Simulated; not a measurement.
# Al2Si3N: one candidate of a structure search, part 3 of 3

The task: take a trial cell of Al2Si3N to zero force and stress.

DFT PBE, scalar-relativistic, plane waves, PAW. Earlier steps stand in the parts before.

### Step 6. Full relaxation

The end of the coarse run is made exact in the group found at a tolerance of 0.06 Å and reduced to its primitive cell.

input.yaml reads:

```yaml
crystal:
  lattice:
    - [2.8715174686, 1.6578713835, 3.0299158616]
    - [-2.8715174686, 1.6578713835, 3.0299158616]
    - [0.0, -3.3157427669, 3.0299158616]
  atoms:
    - { symbol: Al, position: [0.6323305432, 0.6323305432, 0.6323305432] }
    - { symbol: Al, position: [0.3676694568, 0.3676694568, 0.3676694568] }
    - { symbol: Si, position: [0.0, 0.5, 0.0] }
    - { symbol: Si, position: [0.5, 0.0, 0.0] }
    - { symbol: Si, position: [0.0, 0.0, 0.5] }
    - { symbol: "N", position: [0.0, 0.0, 0.0] }
basis:
  ecutwfc: 420
kpoints:
  mp_grid: { grid: [12, 12, 12] }
hamiltonian:
  xc: pbe
scf:
  occupations: { method: gaussian, width: 0.1 }
output:
  forces: true
  stress: true
  eigenvalues: true
  write_density: true
  write_potential: true
  elf: true
  volumetric_format: npy
relax:
  adjacent_minimum: "off"
  f_tol: 0.01
  max_steps: 80
  cell: { stress_tol: 0.05 }
```

Started as:

```console
> dft run input.yaml --threads 1 --pin off --max-ram 2560MiB --backend cpu --events-out ev --progress --plain --runs-dir out
```

Standard output:

```text
Warning: RAYON_NUM_THREADS=1 ignored (pool sized by the plan → 1); use --threads N
Engine: dft, aarch64-unknown-linux-gnu
Pseudopotentials: kind: paw
Pseudopotential: Al, paw, valence charge 3, recommended cutoff 420 eV (normal), Al.paw
Pseudopotential: Si, paw, valence charge 4, recommended cutoff 420 eV (normal), Si.paw
Pseudopotential: N, paw, valence charge 5, recommended cutoff 420 eV (normal), N.paw
Functional definition: PBE
  parameter kappa = 0.804
  parameter beta = 0.06672455060314922
  exchange = pbe_x(kappa = kappa, mu = beta*pi^2/3)
  correlation = pbe_c(beta = beta)
Crystal: 6 atoms, lattice volume = 86.545 Å³
Basis set: ecut = 420 eV, 1727 PW (Γ), exchange–correlation on 64×64×64 points (8 copies of the dense FFT grid, shifted against one another)
Bands: 18, of which v1, the nominal top of the filled ones, is band 12 counted from 1 (11 counted from 0)
Symmetry: 12 space group operations
Space group: R-3m (ITA 166), of the structure as read, at distance tolerance 4.4e-5 Å
k-points: 189 of 1728
Non-local potential: Al, projectors of the file, l = 0: 2, l = 1: 2, l = 2: 1
Non-local potential: Si, projectors of the file, l = 0: 2, l = 1: 2, l = 2: 2
Non-local potential: N, projectors of the file, l = 0: 2, l = 1: 2, l = 2: 1
PAW form: soft (Blöchl's): semilocal exchange-correlation on the pseudo side does not see the compensation charge
PAW one-centre angular grid: Al, 110 points (default); XC on 64 Gauss nodes
PAW one-centre angular grid: Si, 110 points (default); XC on 64 Gauss nodes
PAW one-centre angular grid: N, 110 points (default); XC on 64 Gauss nodes
Initial density: superposition of atomic densities (neutral atoms: chi_scale 0, normalization atom), corrected by the library's trained network
Initial wavefunctions: pseudopotential atomic-orbital guess
Functional: x = pbe(κ = 0.804, μ = 0.2195149727645171), c = pbe(β = 0.06672455060314922)
SCF iter   1: F=—  HF=-3362.943574 eV  |F-HF|=—  |Δ(HF+E_count)|=         —  Δρ=5.59e-3  dr2=4.92e-2  ethr=1.77e-3  ⟨swp⟩=6.8  Hψ=21290  notcnv=0
preconditioner: auto → Kerker (q_TF=auto, 2.188 Å⁻¹)  [metal: Δε(μ)=0.006 eV  Ē_g=8.378 eV  σ=0.100 eV  W_gap=0.03  n_scr=14 (ndim 8)  ℏωp=19.1 eV  f_vac=0.000  D(μ)=2.38/eV (n_scr^D=20)]
SCF iter   2: F=—  HF=-3362.937492 eV  |F-HF|=—  |Δ(HF+E_count)|=   6.08e-3  Δρ=2.88e-3  dr2=1.42e-2  ethr=2.14e-4  ⟨swp⟩=1.0  Hψ=4914  notcnv=0
SCF iter   3: F=—  HF=-3362.934470 eV  |F-HF|=—  |Δ(HF+E_count)|=   3.02e-3  Δρ=4.39e-4  dr2=3.63e-4  ethr=6.17e-5  ⟨swp⟩=2.3  Hψ=4607  notcnv=0
SCF iter   4: F=—  HF=-3362.934365 eV  |F-HF|=—  |Δ(HF+E_count)|=   1.06e-4  Δρ=9.60e-5  dr2=7.90e-6  ethr=1.58e-6  ⟨swp⟩=2.6  Hψ=5151  notcnv=0
SCF iter   5: F=—  HF=-3362.934468 eV  |F-HF|=—  |Δ(HF+E_count)|=   1.04e-4  Δρ=1.35e-5  dr2=1.83e-7  ethr=3.43e-8  ⟨swp⟩=2.0  Hψ=5184  notcnv=0
SCF iter   6: F=-3362.934468 eV  HF=-3362.934468 eV  |F-HF|=1.78e-10  |Δ(HF+E_count)|=   1.08e-8  Δρ=2.05e-6  dr2=3.18e-9  ethr=4.35e-10  ⟨swp⟩=11.4  Hψ=23071  notcnv=0
SCF 1 converged in 6 iterations: F = -3362.934468 eV  dr2 = 3.18e-9
relax step   1: F+E_penalty+E_count = -3362.93446825 eV  Δ(F+E_penalty+E_count) = +0.000e0 eV  max|allowed force component| = 1.925e-2 eV/Å  Δτ_max = 0.0000 Å  P = +0.164 GPa  Ω = 86.545 Å³  (6 SCF iters, dr2 threshold 1.00e-7 eV, accepted)
Crystal: 6 atoms, lattice volume = 86.779 Å³
Initial density: handed on by an earlier stage of this run
Initial wavefunctions: those handed on with the density
iter 1 solved again at ethr=4.87e-7 eV; its pass at ethr=3.10e-3 eV (dr2=1.12e-4 eV) is discarded
SCF iter   1: F=—  HF=-3362.934448 eV  |F-HF|=—  |Δ(HF+E_count)|=         —  Δρ=2.80e-4  dr2=1.11e-4  ethr=4.87e-7  ⟨swp⟩=2.3  Hψ=20129  notcnv=0
preconditioner: auto → Kerker (q_TF=auto, 2.187 Å⁻¹)  [metal: Δε(μ)=0.008 eV  Ē_g=8.393 eV  σ=0.100 eV  W_gap=0.04  n_scr=20 (ndim 8)  ℏωp=19.1 eV  f_vac=0.000  D(μ)=2.39/eV (n_scr^D=20)]
SCF iter   2: F=—  HF=-3362.934537 eV  |F-HF|=—  |Δ(HF+E_count)|=   8.87e-5  Δρ=1.57e-4  dr2=3.54e-5  ethr=4.82e-7  ⟨swp⟩=1.0  Hψ=3402  notcnv=0
SCF iter   3: F=—  HF=-3362.934527 eV  |F-HF|=—  |Δ(HF+E_count)|=   9.93e-6  Δρ=2.42e-5  dr2=9.12e-7  ethr=1.54e-7  ⟨swp⟩=2.0  Hψ=5250  notcnv=0
iter 4 did not close the SCF: its close was put off for the readings that it lacked (scf_convergence_deferred on its scf_iter line)
SCF iter   4: F=-3362.934527 eV  HF=-3362.934527 eV  |F-HF|=2.20e-9  |Δ(HF+E_count)|=   2.28e-7  Δρ=6.27e-6  dr2=2.67e-8  ethr=3.96e-9  ⟨swp⟩=2.1  Hψ=5403  notcnv=0
iter 5 did not close the SCF: its close was put off for the readings that it lacked (scf_convergence_deferred on its scf_iter line)
SCF iter   5: F=-3362.934527 eV  HF=-3362.934527 eV  |F-HF|=9.96e-11  |Δ(HF+E_count)|=  1.52e-10  Δρ=5.71e-7  dr2=3.71e-10  ethr=1.16e-10  ⟨swp⟩=2.0  Hψ=5579  notcnv=0
SCF iter   6: F=-3362.934527 eV  HF=-3362.934527 eV  |F-HF|=8.19e-12  |Δ(HF+E_count)|=  1.05e-11  Δρ=1.10e-7  dr2=1.50e-11  ethr=1.61e-12  ⟨swp⟩=4.0  Hψ=14954  notcnv=0
SCF 2 converged in 6 iterations: F = -3362.934527 eV  dr2 = 1.50e-11
relax step   2: F+E_penalty+E_count = -3362.93452663 eV  Δ(F+E_penalty+E_count) = -5.838e-5 eV  max|allowed force component| = 1.432e-2 eV/Å  Δτ_max = 0.0015 Å  P = -0.004 GPa  Ω = 86.779 Å³  energy of the carried Pulay correction = -1.846e-4 eV  (6 SCF iters, dr2 threshold 1.51e-7 eV, accepted)
Crystal: 6 atoms, lattice volume = 86.773 Å³
iter 1 solved again at ethr=1.99e-8 eV; its pass at ethr=3.10e-3 eV (dr2=4.57e-6 eV) is discarded
SCF iter   1: F=—  HF=-3362.934440 eV  |F-HF|=—  |Δ(HF+E_count)|=         —  Δρ=5.49e-5  dr2=4.92e-6  ethr=1.99e-8  ⟨swp⟩=2.4  Hψ=19873  notcnv=0
preconditioner: auto → Kerker (q_TF=auto, 2.187 Å⁻¹)  [metal: Δε(μ)=0.006 eV  Ē_g=8.391 eV  σ=0.100 eV  W_gap=0.03  n_scr=20 (ndim 8)  ℏωp=19.1 eV  f_vac=0.000  D(μ)=2.39/eV (n_scr^D=20)]
SCF iter   2: F=—  HF=-3362.934545 eV  |F-HF|=—  |Δ(HF+E_count)|=   1.05e-4  Δρ=2.98e-5  dr2=1.52e-6  ethr=1.99e-8  ⟨swp⟩=1.4  Hψ=4006  notcnv=0
SCF iter   3: F=—  HF=-3362.934544 eV  |F-HF|=—  |Δ(HF+E_count)|=   4.53e-7  Δρ=3.53e-6  dr2=2.02e-8  ethr=6.63e-9  ⟨swp⟩=2.5  Hψ=4918  notcnv=0
iter 4 did not close the SCF: its close was put off for the readings that it lacked (scf_convergence_deferred on its scf_iter line)
SCF iter   4: F=-3362.934544 eV  HF=-3362.934544 eV  |F-HF|=4.82e-10  |Δ(HF+E_count)|=   6.22e-9  Δρ=9.14e-7  dr2=8.69e-10  ethr=8.80e-11  ⟨swp⟩=2.6  Hψ=5400  notcnv=0
iter 5 did not close the SCF: its close was put off for the readings that it lacked (scf_convergence_deferred on its scf_iter line)
SCF iter   5: F=-3362.934544 eV  HF=-3362.934544 eV  |F-HF|=1.00e-11  |Δ(HF+E_count)|=  2.84e-10  Δρ=1.66e-7  dr2=2.27e-11  ethr=3.78e-12  ⟨swp⟩=2.2  Hψ=5333  notcnv=0
SCF iter   6: F=-3362.934544 eV  HF=-3362.934544 eV  |F-HF|=9.09e-13  |Δ(HF+E_count)|=  5.46e-12  Δρ=2.22e-8  dr2=4.97e-13  ethr=1.00e-12  ⟨swp⟩=4.0  Hψ=13517  notcnv=0
SCF 3 converged in 6 iterations: F = -3362.934544 eV  dr2 = 4.97e-13
relax step   3: F+E_penalty+E_count = -3362.93454404 eV  Δ(F+E_penalty+E_count) = -1.741e-5 eV  max|allowed force component| = 5.836e-4 eV/Å  Δτ_max = 0.0005 Å  P = -0.005 GPa  Ω = 86.773 Å³  energy of the carried Pulay correction = -1.799e-4 eV  (6 SCF iters, accepted)
Initial wavefunctions: pseudopotential atomic-orbital guess (no wavefunctions were taken with the density)
iter 1 solved again at ethr=1.63e-7 eV; its pass at ethr=3.10e-3 eV (dr2=3.74e-5 eV) is discarded
SCF iter   1: F=—  HF=-3362.934638 eV  |F-HF|=—  |Δ(HF+E_count)|=         —  Δρ=8.90e-6  dr2=1.26e-8  ethr=1.63e-7  ⟨swp⟩=3.0  Hψ=30068  notcnv=0
eigensolver tolerance schedule: the retry pair's looser diagonalisation over-reported the residual by 2959.13 of it (diagonalisation noise at 0.18 of the residual, at the tolerance the schedule requests for it); recorded, not acted on — ethr = c·dr2/N_el stays at c = 1.0e-1
preconditioner: auto → Kerker (q_TF=auto, 2.187 Å⁻¹)  [metal: Δε(μ)=0.006 eV  Ē_g=8.391 eV  σ=0.100 eV  W_gap=0.04  n_scr=20 (ndim 8)  ℏωp=19.1 eV  f_vac=0.000  D(μ)=2.39/eV (n_scr^D=20)]
SCF iter   2: F=—  HF=-3362.934744 eV  |F-HF|=—  |Δ(HF+E_count)|=   1.05e-4  Δρ=4.37e-6  dr2=2.66e-9  ethr=5.50e-11  ⟨swp⟩=2.3  Hψ=5801  notcnv=0
SCF iter   3: F=—  HF=-3362.934744 eV  |F-HF|=—  |Δ(HF+E_count)|=   8.23e-9  Δρ=1.37e-6  dr2=2.61e-10  ethr=1.15e-11  ⟨swp⟩=2.0  Hψ=5429  notcnv=0
iter 4 did not close the SCF: its close was put off for the readings that it lacked (scf_convergence_deferred on its scf_iter line)
SCF iter   4: F=-3362.934744 eV  HF=-3362.934744 eV  |F-HF|=2.14e-11  |Δ(HF+E_count)|=   1.01e-9  Δρ=2.23e-7  dr2=1.16e-11  ethr=1.14e-12  ⟨swp⟩=2.0  Hψ=5446  notcnv=0
iter 5 did not close the SCF: its close was put off for the readings that it lacked (scf_convergence_deferred on its scf_iter line)
SCF iter   5: F=-3362.934744 eV  HF=-3362.934744 eV  |F-HF|=4.55e-13  |Δ(HF+E_count)|=  2.46e-11  Δρ=2.82e-8  dr2=9.30e-13  ethr=1.00e-12  ⟨swp⟩=1.0  Hψ=3402  notcnv=0
iter 6 did not close the SCF: its close was put off for the readings that it lacked (scf_convergence_deferred on its scf_iter line)
SCF iter   6: F=-3362.934744 eV  HF=-3362.934744 eV  |F-HF|=4.55e-13  |Δ(HF+E_count)|=  4.55e-13  Δρ=1.04e-8  dr2=1.07e-13  ethr=1.00e-12  ⟨swp⟩=1.0  Hψ=3402  notcnv=0
iter 7 did not close the SCF: its close was put off for the readings that it lacked (scf_convergence_deferred on its scf_iter line)
SCF iter   7: F=-3362.934744 eV  HF=-3362.934744 eV  |F-HF|=0.00e0  |Δ(HF+E_count)|=  4.55e-13  Δρ=4.24e-9  dr2=1.54e-14  ethr=1.00e-12  ⟨swp⟩=1.0  Hψ=3402  notcnv=0
SCF iter   8: F=-3362.934744 eV  HF=-3362.934744 eV  |F-HF|=9.09e-13  |Δ(HF+E_count)|=  4.55e-13  Δρ=6.73e-10  dr2=3.41e-16  ethr=1.00e-12  ⟨swp⟩=2.0  Hψ=9751  notcnv=0
SCF 4 converged in 8 iterations: F = -3362.934744 eV  dr2 = 3.41e-16
relax step   4: F+E_penalty+E_count = -3362.93474369 eV  Δ(F+E_penalty+E_count) = -1.996e-4 eV  max|allowed force component| = 5.671e-4 eV/Å  Δτ_max = 0.0000 Å  P = -0.002 GPa  Ω = 86.773 Å³  stress off target by 1.85e-2 GPa  SCF on the basis re-selected at this cell (its energy is not comparable with the rows above)  (8 SCF iters)
basis re-selected at this cell: Δ(F+E_penalty+E_count) = -1.996e-4 eV, ΔP = +0.004 GPa vs the last step (what re-selecting the basis moved, of the pressure what is left beyond the Pulay correction that the steps carried, after the strain that the cell walked since its last selection, with what the two solves' SCF thresholds leave and, on support functions, any second-order correction that the steps lacked; it is no measure of the basis error at this ecutwfc). This SCF's stress stands 1.85e-2 GPa from its target on what of the cell is left free (relax.cell.stress_tol is 5.00e-2 GPa) and its largest allowed force component is 5.67e-4 eV/Å (relax.f_tol is 1.00e-2 eV/Å): within both
SCF converged after 8 iterations
Free energy (F): -3362.934744 eV
Harris-Foulkes:  -3362.934744 eV  (|F-HF|=9.09e-13)
Internal energy: -3362.922794 eV  (E = F + TS)
E sigma→0 (E₀):  -3362.928769 eV
Entropy (-TS):   -0.011949 eV (-1.992 meV/atom)
Fermi energy:    8.955553 eV
--- Per-component energies (eV) ---
  E_band       = 72.885592
  E_kinetic    = 293.100417
  E_local      = -282.884352  (includes V_loc(G=0)·N_el)
  E_nonlocal   = 143.760878
  E_hartree    = 112.578606
  E_xc         = -305.752593
  E_vxc        = -275.254597  (∫ρ·V_xc dr)
  E_paw        = -2597.449951  (= ΣΔE_a)
  E_vpaw       = -30.994068  (= ΣTr[D̂ρ^β])
  E_aug_tail   = 0.000101  (compensation charges beyond the density's cutoff)
  E_ewald      = -726.275900
  E_smearing   = -0.011949  (= −TS)
  E_closure    = 0.000000  (closes the sum)
  Σ components = -3362.934744   (vs F -3362.934744, Δ=0.00e0)
--- Forces (eV/Å), atoms counted from 1 ---
  atom   1  Al     0.00000000    -0.00000000    -0.00056711
  atom   2  Al     0.00000000     0.00000000     0.00056711
  atom   3  Si    -0.00000000     0.00000000    -0.00000000
  atom   4  Si     0.00000000     0.00000000    -0.00000000
  atom   5  Si    -0.00000000    -0.00000000     0.00000000
  atom   6  N     -0.00000000    -0.00000000     0.00000000
  max |Σ_I F_I| component: 1.08e-19 eV/Å
--- Stress (GPa, compression-positive) ---
        0.006913      -0.000000      -0.000000
       -0.000000       0.006913      -0.000000
       -0.000000      -0.000000      -0.018540
  P = ⅓ Tr σ = -0.0016 GPa (-0.016 kbar)
--- Band table (eV; the first three rows and the last of 189) ---
  k-point 0: bands = ["-6.8188", "-0.9778", "1.5037", "2.9891", "2.9891", "3.0314", "3.0314", "5.6578", "6.2319", "7.4476", "7.4476", "9.5452", "9.5452", "10.2753", "10.2753", "11.8934", "12.5850", "12.7537"]
  k-point 1: bands = ["-6.7965", "-1.0133", "1.3178", "2.5503", "2.9141", "3.1665", "3.8264", "5.4371", "6.2314", "7.2561", "7.7390", "9.2370", "9.4084", "10.2777", "10.6554", "11.6665", "12.3012", "13.0200"]
  k-point 2: bands = ["-6.7335", "-1.1338", "0.9333", "2.4393", "2.8907", "3.3567", "4.8119", "5.0624", "6.2128", "6.8514", "8.3092", "8.6286", "9.1314", "10.1463", "11.4471", "11.6453", "11.6502", "13.6273"]
  k-point 188: bands = ["-5.9201", "-1.6089", "0.9227", "0.9227", "1.1839", "3.4558", "3.5036", "3.5036", "7.1179", "8.7528", "8.7528", "8.7759", "11.1701", "11.1701", "14.2659", "14.2659", "14.3559", "14.5946"]
--- Relaxed structure (3 steps of the walk, 3 accepted, 1 SCFs on fresh bases) ---
  F+E_penalty+E_count = -3362.93474369 eV   max|allowed force component| = 5.671e-4 eV/Å   (the final SCF, on the basis selected at the relaxed cell)
  cell:  # Å, volume = 86.7729 Å³
    - [2.876277641519466, 1.6606196706120206, 3.0278332285871907]
    - [-2.876277641519466, 1.6606196706120206, 3.0278332285871907]
    - [1.088063034208503e-19, -3.321239341174076, 3.027833228614594]
  atoms:
    - { symbol: Al, position: [0.6325456200175619, 0.6325456200175619, 0.6325456200175619] }
    - { symbol: Al, position: [0.36745437998243835, 0.36745437998243835, 0.3674543799824384] }
    - { symbol: Si, position: [2.7755575615628914e-17, 0.5, -2.7755575615628914e-17] }
    - { symbol: Si, position: [0.5, 2.7755575615628914e-17, -2.7755575615628914e-17] }
    - { symbol: Si, position: [-2.7755575615628914e-17, -2.7755575615628914e-17, 0.5] }
    - { symbol: N, position: [1.3915705829693833e-20, 1.3915705829693836e-20, 1.391570582982437e-20] }
```

Run time: 79 s. Hardware: 1 thread of Arm Neoverse V1, shared host; peak memory 0.53 GiB.

The steps of the relaxation:

```csv
step,E - E(step 1) (eV/cell),largest force component (eV/Å),pressure (GPa),volume (Å³)
1,0.0000,0.0192,0.16,86.55
2,-0.0001,0.0143,0.00,86.78
3,-0.0001,0.0006,-0.01,86.77
4,-0.0003,0.0006,0.00,86.77
```

Step 1 is the start. Step 4 repeats the geometry before it on a plane-wave basis chosen anew for that cell, so its energy need not be comparable with the rows above.

Lengths and angles in the start's conventional setting:

|  | before | after | change |
| --- | --- | --- | --- |
| a (Å) | 5.743 | 5.753 | +0.2 % |
| b (Å) | 5.743 | 5.753 | +0.2 % |
| c (Å) | 9.090 | 9.083 | -0.1 % |
| volume (Å³/atom) | 14.42 | 14.46 | +0.3 % |
| shortest distance (Å) | 2.246 | 2.247 | +0.1 % |
| space group (0.01 Å) | R-3m | R-3m | same |

The run keeps the 12 symmetry operations of the start, so it could not have lowered the symmetry.

The maps below are laid out on this run's own conventional cell (a, b, c = 5.753, 5.753, 9.083 Å).

Density in a lattice plane of the grid's cell (edges 5.75 and 9.08 Å, at 0.000 of the third edge), which holds Al and Si and N.

Ten even steps from '0' (0.05 e/Å³) to '9' (3.52 e/Å³):
```
6410000000000014
1100000000000001
0000000000000000
0000000000000000
0000000000000000
0000000000000000
0000000000000000
0000000000000000
0000000000000000
0000000000000000
0000000000000000
0000000000000000
0000000000000000
0000000000000000
0000000000000000
0000000000000000
0000000000000000
1100000000000001
6410000000000014
9820000000000028
```
Columns run along the first of these edges and rows up along the second, over one cell in 16 and 20 even steps from the bottom left corner. Atoms in the plane (fractional): Al at (1.00, 0.63), Al at (1.00, 0.37), Si at (0.50, 0.50), N at (0.00, 0.00).

ELF in the same plane.

Values, 12 rows by 8 columns:
```
0.73 0.51 0.41 0.49 0.32 0.49 0.41 0.51
0.14 0.44 0.69 0.66 0.33 0.66 0.69 0.44
0.39 0.72 0.76 0.36 0.15 0.36 0.76 0.72
0.10 0.42 0.34 0.17 0.27 0.17 0.34 0.42
0.06 0.43 0.34 0.64 0.67 0.64 0.34 0.43
0.90 0.75 0.48 0.65 0.75 0.65 0.48 0.75
0.06 0.43 0.34 0.64 0.67 0.64 0.34 0.43
0.10 0.42 0.34 0.17 0.27 0.17 0.34 0.42
0.39 0.72 0.76 0.36 0.15 0.36 0.76 0.72
0.14 0.44 0.69 0.66 0.33 0.66 0.69 0.44
0.73 0.51 0.41 0.49 0.32 0.49 0.41 0.51
0.03 0.79 0.14 0.19 0.21 0.19 0.14 0.79
```
Columns run along the first of these edges and rows up along the second, over one cell in 8 and 12 even steps from the bottom left corner. Atoms in the plane (fractional): Al at (1.00, 0.63), Al at (1.00, 0.37), Si at (0.50, 0.50), N at (0.00, 0.00).

Both are smooth fields of the valence electrons: close to the nuclei they are not physical.

Outside the cores ELF peaks at 0.90 on the Al–Al line, 1.2 Å from Al; 0.90 on the Si–Al line, 0.9 Å from Si; 0.82 in the shell around N, 0.6 Å from N.

### Step 7. Variant: xc_grid 3, chi_scale 0.0

input.yaml, as its differences from that of step 6:

```diff
@@ -14,2 +14,3 @@
   ecutwfc: 420
+  xc_grid: 3
 kpoints:
@@ -20,10 +21,7 @@
   occupations: { method: gaussian, width: 0.1 }
+  initial_density: { chi_scale: 0.0 }
 output:
   forces: true
+  eigenvalues: true
   stress: true
-  eigenvalues: true
-  write_density: true
-  write_potential: true
-  elf: true
-  volumetric_format: npy
 relax:
```

Started as:

```console
> dft run input.yaml --threads 1 --pin off --max-ram 2560MiB --backend cpu --events-out ev --progress --plain --runs-dir out
```

Standard output, shortened:

```text
Warning: RAYON_NUM_THREADS=1 ignored (pool sized by the plan → 1); use --threads N
[...]
[... 5 set-up lines as earlier in the session ...]
[...]
Crystal: 6 atoms, lattice volume = 86.545 Å³
[...]
    - [1.0882910085070086e-19, -3.321239598000768, 3.0278336099501075]
  atoms:
    - { symbol: Al, position: [0.6325456225779552, 0.6325456225779552, 0.6325456225779553] }
    - { symbol: Al, position: [0.3674543774220449, 0.3674543774220449, 0.367454377422045] }
    - { symbol: Si, position: [2.7755575615628914e-17, 0.5, 2.7755575615628914e-17] }
    - { symbol: Si, position: [0.5, 2.7755575615628914e-17, 2.7755575615628914e-17] }
    - { symbol: Si, position: [0.0, 0.0, 0.5] }
    - { symbol: N, position: [2.9819369635001404e-21, 2.981936963500165e-21, 2.981936963545124e-21] }
```

It took 77 s on 1 thread of Arm Neoverse V1, shared host; peak memory 0.55 GiB.

| run | ending | energy change | pressure (GPa) | gap (eV) | force (eV/Å) | cycles | time |
| --- | --- | --- | --- | --- | --- | --- | --- |
| step 6 | converged | 0 | 0.0 | 0.00 | 0.00 | - | 79 s |
| variant | converged | 0.0 meV/atom | 0.0 | 0.00 | 0.00 | - | 77 s |

Changing the numerical grids and start hardly moves the energy: 0.0 meV/atom.

### Step 8. Outcome

This closing draws on all 3 parts. Changes of volume or cell count from the first structure of part 1.

| quantity | value |
| --- | --- |
| symmetry at the end (tolerance 0.05 Å) | space group R-3m (No. 166) |
| conventional cell | a = 5.753 Å, b = 5.753 Å, c = 9.083 Å, α = 90.00°, β = 90.00°, γ = 120.00° |
| volume | 14.46 Å³/atom |
| energy over the elements (uncorrected; H, N, O, F and Cl as molecules) | +0.59 eV/atom |
| gap on the mesh | none (metal) |

What this shows: The space group R-3m (No. 166) is kept, and the volume per atom shrinks by 4.6 % from the first guess. With a positive formation energy it can't be a ground state. No finished test with a distortion of lower symmetry is shown, so the end may be a saddle point. A spin-polarised run here lost its starting moments, which speaks against magnetism, though one start doesn't rule it out. Other magnetic orders were not searched.
